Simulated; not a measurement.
# SnPt3 (Pm-3m): energies of magnetic orders, part 2 of 2

Aim: at the geometry relaxed with parallel moments, start SnPt3 (Pm-3m) in several magnetic orders and compare their energies.

DFT PBE, scalar-relativistic, plane waves, PAW. The steps go on from the part before.

### Step 7. Antiferromagnetic, propagation vector (0, 0, 1/2)

Input file input.yaml:

```yaml
crystal:
  lattice:
    - [4.0610739648, 0.0, 0.0]
    - [0.0, 4.0610739648, 0.0]
    - [0.0, 0.0, 8.1221479296]
  atoms:
    - { symbol: Sn, position: [0.0, 0.0, 0.0] }
    - { symbol: Pt, position: [0.0, 0.5, 0.25], spin: 1.0 }
    - { symbol: Pt, position: [0.5, 0.0, 0.25], spin: 1.0 }
    - { symbol: Pt, position: [0.5, 0.5, 0.0], spin: 1.0 }
    - { symbol: Sn, position: [0.0, 0.0, 0.5] }
    - { symbol: Pt, position: [0.0, 0.5, 0.75], spin: -1.0 }
    - { symbol: Pt, position: [0.5, 0.0, 0.75], spin: -1.0 }
    - { symbol: Pt, position: [0.5, 0.5, 0.5], spin: -1.0 }
basis:
  ecutwfc: 420
  ecutrho_ratio: 4
kpoints:
  mp_grid: { grid: [10, 10, 6] }
hamiltonian:
  xc: pbe
scf:
  occupations: { method: gaussian, width: 0.05 }
  lower_state_search: "off"
output:
  forces: true
  stress: true
  eigenvalues: true
  populations: true
magnetization:
  spin_polarized: true
```

Command:

```bash
> dft run input.yaml --threads 2 --pin off --max-ram 5120MiB --backend cpu --events-out ev --progress --plain --runs-dir out
```

The log of the run, shortened:

```text
Warning: RAYON_NUM_THREADS=2 ignored (pool sized by the plan → 2); use --threads N
[...]
Pseudopotentials: kind: paw
Pseudopotential: Sn, paw, valence charge 14, recommended cutoff 420 eV (normal), Sn.paw
Pseudopotential: Pt, paw, valence charge 18, recommended cutoff 420 eV (normal), Pt.paw
Functional definition: PBE
[...]
Crystal: 8 atoms, lattice volume = 133.953 Å³
Basis set: ecut = 420 eV, 2635 PW (Γ), exchange–correlation on 60×60×120 points (8 copies of the dense FFT grid, shifted against one another)
Bands: 86, of which v1, the nominal top of the filled ones, is band 68 counted from 1 (67 counted from 0)
Symmetry: 8 space group operations
Space group: P4mm (ITA 99), of the structure as read, at distance tolerance 5.1e-5 Å
Magnetic group: BNS 99.168 (UNI 828), of the structure as read, at distance tolerance 5.1e-5 Å
k-points: 84 of 600 (time reversal used)
[...]
Starting moments: Σ|m| = 6 μB on 6 of 8 sites
Starting magnetic order: antiferromagnet; a translation exchanges its spin sublattices: spin-degenerate at every k-point
[...]
WARN: the starting moments were not kept: the SCF closed with an absolute magnetisation of 7.8e-6 μB, where they sum to 6 μB in size (6 sites). That is at most 0.1 of that sum. Measured as dr2_m measures the in/out step, that magnetisation stands 4.8e-12 eV from none, at or under the [...]
Fermi energy:    20.461075 eV
[...]
--- Forces (eV/Å), atoms counted from 1 ---
  atom   1  Sn     0.00000000     0.00000000    -0.00000106
  atom   2  Pt     0.00000000     0.00000000     0.00000002
  atom   3  Pt     0.00000000     0.00000000     0.00000002
  atom   4  Pt     0.00000000     0.00000000     0.00000000
  atom   5  Sn     0.00000000     0.00000000    -0.00000106
  atom   6  Pt     0.00000000     0.00000000     0.00000002
  atom   7  Pt     0.00000000     0.00000000     0.00000002
  atom   8  Pt     0.00000000     0.00000000     0.00000000
[...]
--- Stress (GPa, compression-positive) ---
       -0.052920       0.000000       0.000000
        0.000000      -0.052920       0.000000
        0.000000       0.000000      -0.083652
  P = ⅓ Tr σ = -0.0632 GPa (-0.632 kbar)
--- Band table (eV; the first three rows and the last of 168) ---
[...]
--- Löwdin populations: 8 sites ---
  site symbol       q [e]    m [muB]
     0     Sn     13.9768    -0.0000
     1     Pt     17.8503    -0.0000
     2     Pt     17.8503    -0.0000
     3     Pt     17.8499     0.0000
     4     Sn     13.9768     0.0000
     5     Pt     17.8503     0.0000
     6     Pt     17.8503     0.0000
     7     Pt     17.8499    -0.0000
  spilling = 0.006950 (of n_electrons = 136.000000)
```

Wall time 3.1 min (2 threads of Arm Neoverse N1, shared host); peak memory 1.2 GiB.

In short: volume 16.744 Å³/atom, pressure -0.06 GPa, no gap, no moment left.

In this order, neighbours among magnetic atoms: 5.33333 of 8 parallel, 4 of 6 parallel (shell by shell, nearest first).

### Step 8. Ferromagnetic, larger cell

Input file input.yaml:

```yaml
crystal:
  lattice:
    - [4.0610739648, 0.0, 0.0]
    - [0.0, 4.0610739648, 4.0610739648]
    - [0.0, -4.0610739648, 4.0610739648]
  atoms:
    - { symbol: Sn, position: [0.0, 0.0, 0.0] }
    - { symbol: Pt, position: [0.0, 0.5, 0.0], spin: 1.0 }
    - { symbol: Pt, position: [0.5, 0.25, 0.25], spin: 1.0 }
    - { symbol: Pt, position: [0.5, 0.25, -0.25], spin: 1.0 }
    - { symbol: Sn, position: [0.0, 0.5, 0.5] }
    - { symbol: Pt, position: [0.0, 1.0, 0.5], spin: 1.0 }
    - { symbol: Pt, position: [0.5, 0.75, 0.75], spin: 1.0 }
    - { symbol: Pt, position: [0.5, 0.75, 0.25], spin: 1.0 }
basis:
  ecutwfc: 420
  ecutrho_ratio: 4
kpoints:
  mp_grid: { grid: [10, 8, 8] }
hamiltonian:
  xc: pbe
scf:
  occupations: { method: gaussian, width: 0.05 }
  lower_state_search: "off"
output:
  forces: true
  stress: true
  eigenvalues: true
  populations: true
magnetization:
  spin_polarized: true
```

Command:

```bash
> dft run input.yaml --threads 2 --pin off --max-ram 5120MiB --backend cpu --events-out ev --progress --plain --runs-dir out
```

The log of the run, shortened:

```text
Warning: RAYON_NUM_THREADS=2 ignored (pool sized by the plan → 2); use --threads N
[...]
Pseudopotentials: kind: paw
Pseudopotential: Sn, paw, valence charge 14, recommended cutoff 420 eV (normal), Sn.paw
Pseudopotential: Pt, paw, valence charge 18, recommended cutoff 420 eV (normal), Pt.paw
Functional definition: PBE
[...]
Crystal: 8 atoms, lattice volume = 133.953 Å³
Basis set: ecut = 420 eV, 2665 PW (Γ), exchange–correlation on 60×80×80 points (8 copies of the dense FFT grid, shifted against one another)
Bands: 86, of which v1, the nominal top of the filled ones, is band 68 counted from 1 (67 counted from 0)
Symmetry: 32 space group operations
Space group: Pm-3m (ITA 221), of the structure as read, at distance tolerance 5.1e-5 Å
Magnetic group: BNS 221.92 (UNI 1594), of the structure as read, at distance tolerance 5.1e-5 Å
k-points: 90 of 640
[...]
Starting moments: Σ|m| = 6 μB on 6 of 8 sites
[...]
WARN: the starting moments were not kept: the SCF closed with an absolute magnetisation of 1.1e-5 μB, where they sum to 6 μB in size (6 sites). That is at most 0.1 of that sum. Measured as dr2_m measures the in/out step, that magnetisation stands 9.0e-12 eV from none, at or under the [...]
Fermi energy:    20.481698 eV
[...]
--- Forces (eV/Å), atoms counted from 1 ---
  atom   1  Sn    -0.00000000     0.00000000     0.00000000
  atom   2  Pt    -0.00000000     0.00000000     0.00000000
  atom   3  Pt    -0.00000000     0.00000000     0.00000000
  atom   4  Pt     0.00000000     0.00000000     0.00000000
  atom   5  Sn    -0.00000000    -0.00000000     0.00000000
  atom   6  Pt    -0.00000000    -0.00000000    -0.00000000
  atom   7  Pt     0.00000000     0.00000000     0.00000000
  atom   8  Pt     0.00000000     0.00000000     0.00000000
[...]
--- Stress (GPa, compression-positive) ---
       -0.157923       0.000000      -0.000000
        0.000000      -0.013717      -0.000000
        0.000000      -0.000000      -0.013717
  P = ⅓ Tr σ = -0.0618 GPa (-0.618 kbar)
--- Band table (eV; the first three rows and the last of 180) ---
[...]
--- Löwdin populations: 8 sites ---
  site symbol       q [e]    m [muB]
     0     Sn     13.9767     0.0000
     1     Pt     17.8496    -0.0000
     2     Pt     17.8504    -0.0000
     3     Pt     17.8504    -0.0000
     4     Sn     13.9767     0.0000
     5     Pt     17.8496    -0.0000
     6     Pt     17.8504    -0.0000
     7     Pt     17.8504    -0.0000
  spilling = 0.006954 (of n_electrons = 136.000000)
```

It took 3.5 min on 2 threads of Arm Neoverse N1, shared host; peak memory 1.4 GiB.

This gives: volume 16.744 Å³/atom, pressure -0.06 GPa, no gap, no moment left.

### Step 9. Antiferromagnetic, propagation vector (0, 1/2, 1/2)

Changes to input.yaml since step 8:

```diff
@@ -11,5 +11,5 @@
     - { symbol: Sn, position: [0.0, 0.5, 0.5] }
-    - { symbol: Pt, position: [0.0, 1.0, 0.5], spin: 1.0 }
-    - { symbol: Pt, position: [0.5, 0.75, 0.75], spin: 1.0 }
-    - { symbol: Pt, position: [0.5, 0.75, 0.25], spin: 1.0 }
+    - { symbol: Pt, position: [0.0, 1.0, 0.5], spin: -1.0 }
+    - { symbol: Pt, position: [0.5, 0.75, 0.75], spin: -1.0 }
+    - { symbol: Pt, position: [0.5, 0.75, 0.25], spin: -1.0 }
 basis:
```

Command:

```bash
> dft run input.yaml --threads 2 --pin off --max-ram 5120MiB --backend cpu --events-out ev --progress --plain --runs-dir out
```

The log of the run, shortened:

```text
Warning: RAYON_NUM_THREADS=2 ignored (pool sized by the plan → 2); use --threads N
[...]
Pseudopotentials: kind: paw
Pseudopotential: Sn, paw, valence charge 14, recommended cutoff 420 eV (normal), Sn.paw
Pseudopotential: Pt, paw, valence charge 18, recommended cutoff 420 eV (normal), Pt.paw
Functional definition: PBE
[...]
Crystal: 8 atoms, lattice volume = 133.953 Å³
Basis set: ecut = 420 eV, 2665 PW (Γ), exchange–correlation on 60×80×80 points (8 copies of the dense FFT grid, shifted against one another)
Bands: 86, of which v1, the nominal top of the filled ones, is band 68 counted from 1 (67 counted from 0)
Symmetry: 4 space group operations
Space group: Pmm2 (ITA 25), of the structure as read, at distance tolerance 5.1e-5 Å
Magnetic group: BNS 25.64 (UNI 162), of the structure as read, at distance tolerance 5.1e-5 Å
k-points: 150 of 640 (time reversal used)
[...]
Starting moments: Σ|m| = 6 μB on 6 of 8 sites
Starting magnetic order: antiferromagnet; a translation exchanges its spin sublattices: spin-degenerate at every k-point
[...]
WARN: the starting moments were not kept: the SCF closed with an absolute magnetisation of 4.3e-6 μB, where they sum to 6 μB in size (6 sites). That is at most 0.1 of that sum. Measured as dr2_m measures the in/out step, that magnetisation stands 9.2e-13 eV from none, at or under the [...]
Fermi energy:    20.481695 eV
[...]
--- Forces (eV/Å), atoms counted from 1 ---
  atom   1  Sn     0.00000000    -0.00000000    -0.00000000
  atom   2  Pt     0.00000000    -0.00000001    -0.00000001
  atom   3  Pt     0.00000000     0.00000002    -0.00000002
  atom   4  Pt     0.00000000    -0.00000002     0.00000002
  atom   5  Sn     0.00000000    -0.00000000    -0.00000000
  atom   6  Pt     0.00000000    -0.00000001    -0.00000001
  atom   7  Pt     0.00000000     0.00000002    -0.00000002
  atom   8  Pt    -0.00000000    -0.00000002     0.00000002
[...]
--- Stress (GPa, compression-positive) ---
       -0.157939      -0.000000      -0.000000
       -0.000000      -0.013717      -0.000001
       -0.000000      -0.000001      -0.013717
  P = ⅓ Tr σ = -0.0618 GPa (-0.618 kbar)
--- Band table (eV; the first three rows and the last of 300) ---
[...]
--- Löwdin populations: 8 sites ---
  site symbol       q [e]    m [muB]
     0     Sn     13.9767     0.0000
     1     Pt     17.8496    -0.0000
     2     Pt     17.8504    -0.0000
     3     Pt     17.8504    -0.0000
     4     Sn     13.9767    -0.0000
     5     Pt     17.8496     0.0000
     6     Pt     17.8504     0.0000
     7     Pt     17.8504     0.0000
  spilling = 0.006954 (of n_electrons = 136.000000)
```

It took 5.7 min on 2 threads of Arm Neoverse N1, shared host; peak memory 1.9 GiB.

This gives: volume 16.744 Å³/atom, pressure -0.06 GPa, a metal on this mesh, no moment left.

In this order, neighbours among magnetic atoms: 4 of 8 parallel, 2 of 6 parallel (shell by shell, nearest first).

### Step 10. No spin polarisation

Input file input.yaml:

```yaml
crystal:
  lattice:
    - [4.0610739648, 0.0, 0.0]
    - [0.0, 4.0610739648, 0.0]
    - [0.0, 0.0, 4.0610739648]
  atoms:
    - { symbol: Sn, position: [0.0, 0.0, 0.0] }
    - { symbol: Pt, position: [0.0, 0.5, 0.5] }
    - { symbol: Pt, position: [0.5, 0.0, 0.5] }
    - { symbol: Pt, position: [0.5, 0.5, 0.0] }
basis:
  ecutwfc: 420
  ecutrho_ratio: 4
kpoints:
  mp_grid: { grid: [10, 10, 10] }
hamiltonian:
  xc: pbe
scf:
  occupations: { method: gaussian, width: 0.05 }
output:
  forces: true
  stress: true
  eigenvalues: true
```

Command:

```bash
> dft run input.yaml --threads 2 --pin off --max-ram 5120MiB --backend cpu --events-out ev --progress --plain --runs-dir out
```

The log of the run, shortened:

```text
Warning: RAYON_NUM_THREADS=2 ignored (pool sized by the plan → 2); use --threads N
[...]
Pseudopotentials: kind: paw
Pseudopotential: Sn, paw, valence charge 14, recommended cutoff 420 eV (normal), Sn.paw
Pseudopotential: Pt, paw, valence charge 18, recommended cutoff 420 eV (normal), Pt.paw
Functional definition: PBE
[...]
Crystal: 4 atoms, lattice volume = 66.977 Å³
Basis set: ecut = 420 eV, 1357 PW (Γ), exchange–correlation on 60×60×60 points (8 copies of the dense FFT grid, shifted against one another)
Bands: 41, of which v1, the nominal top of the filled ones, is band 34 counted from 1 (33 counted from 0)
Symmetry: 48 space group operations
Space group: Pm-3m (ITA 221), of the structure as read, at distance tolerance 4.1e-5 Å
k-points: 56 of 1000
[...]
SCF iter   1: F=—  HF=-43594.733884 eV  |F-HF|=—  |Δ(HF+E_count)|=         —  Δρ=3.68e-3  dr2=9.40e-3  ethr=1.77e-3  ⟨swp⟩=6.4  Hψ=8817  notcnv=0  defer=1
[...]
SCF iter   6: F=-43594.733997 eV  HF=-43594.733997 eV  |F-HF|=1.76e-8  |Δ(HF+E_count)|=   1.57e-7  Δρ=7.56e-6  dr2=3.81e-8  ethr=1.47e-10  ⟨swp⟩=9.0  Hψ=10314  notcnv=0
[...]
SCF converged after 6 iterations
Free energy (F): -43594.733997 eV
[...]
E sigma→0 (E₀):  -43594.733036 eV
Entropy (-TS):   -0.001921 eV (-0.480 meV/atom)
Fermi energy:    20.436545 eV
[...]
--- Forces (eV/Å), atoms counted from 1 ---
  atom   1  Sn    -0.00000000     0.00000000    -0.00000000
  atom   2  Pt     0.00000000     0.00000000     0.00000000
  atom   3  Pt     0.00000000    -0.00000000    -0.00000000
  atom   4  Pt     0.00000000    -0.00000000     0.00000000
[...]
--- Stress (GPa, compression-positive) ---
       -0.081548       0.000000       0.000000
        0.000000      -0.081548       0.000000
        0.000000       0.000000      -0.081548
  P = ⅓ Tr σ = -0.0815 GPa (-0.815 kbar)
--- Band table (eV; the first three rows and the last of 56) ---
[...]
```

It took 7.1 s on 2 threads of Arm Neoverse N1, shared host; peak memory 0.47 GiB.

In short: volume 16.744 Å³/atom, pressure -0.08 GPa, no gap.

### Step 11. Comparison

Orders of one name are numbered as they were run above.

```
                                                order  above the lowest (meV/atom)  largest moment (μB)  pressure (GPa)  gap on the mesh (eV)  order kept
                                        ferromagnetic                          0.0                 0.00            -0.1                  0.00          no
                  ferrimagnetic, in the cell as typed                          0.0                 0.00            -0.1                  0.00          no
antiferromagnetic, propagation vector (1/2, 1/2, 1/2)                          0.0                 0.00             0.0                  0.00          no
antiferromagnetic, propagation vector (0, 0, 1/2) (1)                          0.0                 0.00            -0.1                  0.00          no
antiferromagnetic, propagation vector (0, 0, 1/2) (2)                          0.0                 0.00            -0.1                  0.00          no
  antiferromagnetic, propagation vector (0, 1/2, 1/2)                          0.0                 0.00            -0.1                  0.00          no
                                 no spin polarisation                          0.0                 0.00            -0.1                  0.00         yes
```

The first row is the run of the earlier session that started with parallel moments (-10898.6833 eV/atom). A larger cell is measured against the parallel state in that same cell where that was run, so that mesh errors cancel.

The work goes on in this order: no spin polarisation, the lowest.

### Step 12. Relaxing the chosen order, run 1

Changes to input.yaml since step 10:

```diff
@@ -2,5 +2,5 @@
   lattice:
-    - [4.0610739648, 0.0, 0.0]
-    - [0.0, 4.0610739648, 0.0]
-    - [0.0, 0.0, 4.0610739648]
+    - [4.0556519637, 0.0, 0.0]
+    - [0.0, 4.0556519637, 0.0]
+    - [0.0, 0.0, 4.0556519637]
   atoms:
```

Command:

```bash
> dft run input.yaml --threads 2 --pin off --max-ram 5120MiB --backend cpu --events-out ev --progress --plain --runs-dir out
```

The log of the run, shortened:

```text
Warning: RAYON_NUM_THREADS=2 ignored (pool sized by the plan → 2); use --threads N
[...]
Pseudopotentials: kind: paw
Pseudopotential: Sn, paw, valence charge 14, recommended cutoff 420 eV (normal), Sn.paw
Pseudopotential: Pt, paw, valence charge 18, recommended cutoff 420 eV (normal), Pt.paw
Functional definition: PBE
[...]
Crystal: 4 atoms, lattice volume = 66.709 Å³
Basis set: ecut = 420 eV, 1309 PW (Γ), exchange–correlation on 60×60×60 points (8 copies of the dense FFT grid, shifted against one another)
Bands: 41, of which v1, the nominal top of the filled ones, is band 34 counted from 1 (33 counted from 0)
Symmetry: 48 space group operations
Space group: Pm-3m (ITA 221), of the structure as read, at distance tolerance 4.1e-5 Å
k-points: 56 of 1000
[...]
SCF iter   1: F=—  HF=-43594.733261 eV  |F-HF|=—  |Δ(HF+E_count)|=         —  Δρ=3.68e-3  dr2=9.20e-3  ethr=1.77e-3  ⟨swp⟩=6.5  Hψ=8775  notcnv=0  defer=1
[...]
SCF iter   6: F=-43594.733458 eV  HF=-43594.733458 eV  |F-HF|=1.64e-8  |Δ(HF+E_count)|=   1.86e-7  Δρ=7.62e-6  dr2=3.92e-8  ethr=1.47e-10  ⟨swp⟩=8.9  Hψ=10305  notcnv=0
[...]
SCF converged after 6 iterations
Free energy (F): -43594.733458 eV
[...]
E sigma→0 (E₀):  -43594.732507 eV
Entropy (-TS):   -0.001903 eV (-0.476 meV/atom)
Fermi energy:    20.545789 eV
[...]
--- Forces (eV/Å), atoms counted from 1 ---
  atom   1  Sn    -0.00000000    -0.00000000    -0.00000000
  atom   2  Pt     0.00000000     0.00000000     0.00000000
  atom   3  Pt     0.00000000    -0.00000000     0.00000000
  atom   4  Pt    -0.00000000    -0.00000000     0.00000000
[...]
--- Stress (GPa, compression-positive) ---
        0.720121       0.000000       0.000000
       -0.000000       0.720121       0.000000
        0.000000       0.000000       0.720121
  P = ⅓ Tr σ = 0.7201 GPa (7.201 kbar)
--- Band table (eV; the first three rows and the last of 56) ---
[...]
```

It took 7 s on 2 threads of Arm Neoverse N1, shared host; peak memory 0.47 GiB.

In short: volume 16.677 Å³/atom, pressure 0.72 GPa, a metal on this mesh.

### Step 13. Relaxing the chosen order, run 2

Changes to input.yaml since step 12:

```diff
@@ -2,5 +2,5 @@
   lattice:
-    - [4.0556519637, 0.0, 0.0]
-    - [0.0, 4.0556519637, 0.0]
-    - [0.0, 0.0, 4.0556519637]
+    - [4.0605176015, 0.0, 0.0]
+    - [0.0, 4.0605176015, 0.0]
+    - [0.0, 0.0, 4.0605176015]
   atoms:
```

Command:

```bash
> dft run input.yaml --threads 2 --pin off --max-ram 5120MiB --backend cpu --events-out ev --progress --plain --runs-dir out
```

The log of the run, shortened:

```text
Warning: RAYON_NUM_THREADS=2 ignored (pool sized by the plan → 2); use --threads N
[...]
Pseudopotentials: kind: paw
Pseudopotential: Sn, paw, valence charge 14, recommended cutoff 420 eV (normal), Sn.paw
Pseudopotential: Pt, paw, valence charge 18, recommended cutoff 420 eV (normal), Pt.paw
Functional definition: PBE
[...]
Crystal: 4 atoms, lattice volume = 66.949 Å³
Basis set: ecut = 420 eV, 1357 PW (Γ), exchange–correlation on 60×60×60 points (8 copies of the dense FFT grid, shifted against one another)
Bands: 41, of which v1, the nominal top of the filled ones, is band 34 counted from 1 (33 counted from 0)
Symmetry: 48 space group operations
Space group: Pm-3m (ITA 221), of the structure as read, at distance tolerance 4.1e-5 Å
k-points: 56 of 1000
[...]
SCF iter   1: F=—  HF=-43594.733842 eV  |F-HF|=—  |Δ(HF+E_count)|=         —  Δρ=3.68e-3  dr2=9.38e-3  ethr=1.77e-3  ⟨swp⟩=6.4  Hψ=8809  notcnv=0  defer=1
[...]
SCF iter   6: F=-43594.733997 eV  HF=-43594.733997 eV  |F-HF|=1.74e-8  |Δ(HF+E_count)|=   1.64e-7  Δρ=7.58e-6  dr2=3.84e-8  ethr=1.47e-10  ⟨swp⟩=9.0  Hψ=10310  notcnv=0
[...]
SCF converged after 6 iterations
Free energy (F): -43594.733997 eV
[...]
E sigma→0 (E₀):  -43594.733038 eV
Entropy (-TS):   -0.001920 eV (-0.480 meV/atom)
Fermi energy:    20.447727 eV
[...]
--- Forces (eV/Å), atoms counted from 1 ---
  atom   1  Sn    -0.00000000     0.00000000     0.00000000
  atom   2  Pt     0.00000000    -0.00000000     0.00000000
  atom   3  Pt     0.00000000    -0.00000000    -0.00000000
  atom   4  Pt     0.00000000    -0.00000000     0.00000000
[...]
--- Stress (GPa, compression-positive) ---
       -0.000031      -0.000000      -0.000000
       -0.000000      -0.000031       0.000000
       -0.000000       0.000000      -0.000031
  P = ⅓ Tr σ = -0.0000 GPa (-0.000 kbar)
--- Band table (eV; the first three rows and the last of 56) ---
[...]
```

It took 7.1 s on 2 threads of Arm Neoverse N1, shared host; peak memory 0.48 GiB.

In short: volume 16.737 Å³/atom, pressure 0.00 GPa, no gap.

### Step 14. Summary of results

What follows sums up all 2 parts.

| quantity | value |
| --- | --- |
| orders tried | 7 |
| lowest | no spin polarisation |
| largest moment there | 0.00 μB |
| volume in the chosen order | 16.74 Å³/atom at 0.00 GPa |

What this shows: Of the orders that kept their pattern, the lowest is: no spin polarisation. Where the order wasn't kept, moments died or turned during the run, so that row belongs to another state than the one started. Only these orders were tried, at zero temperature; the one found in experiment may not be among them. Spin–orbit coupling is left out, though the cell holds Pt; in elements this heavy it can shift levels and gaps by tenths of an eV. A run loses the moments it was seeded with; other starts can end magnetic.
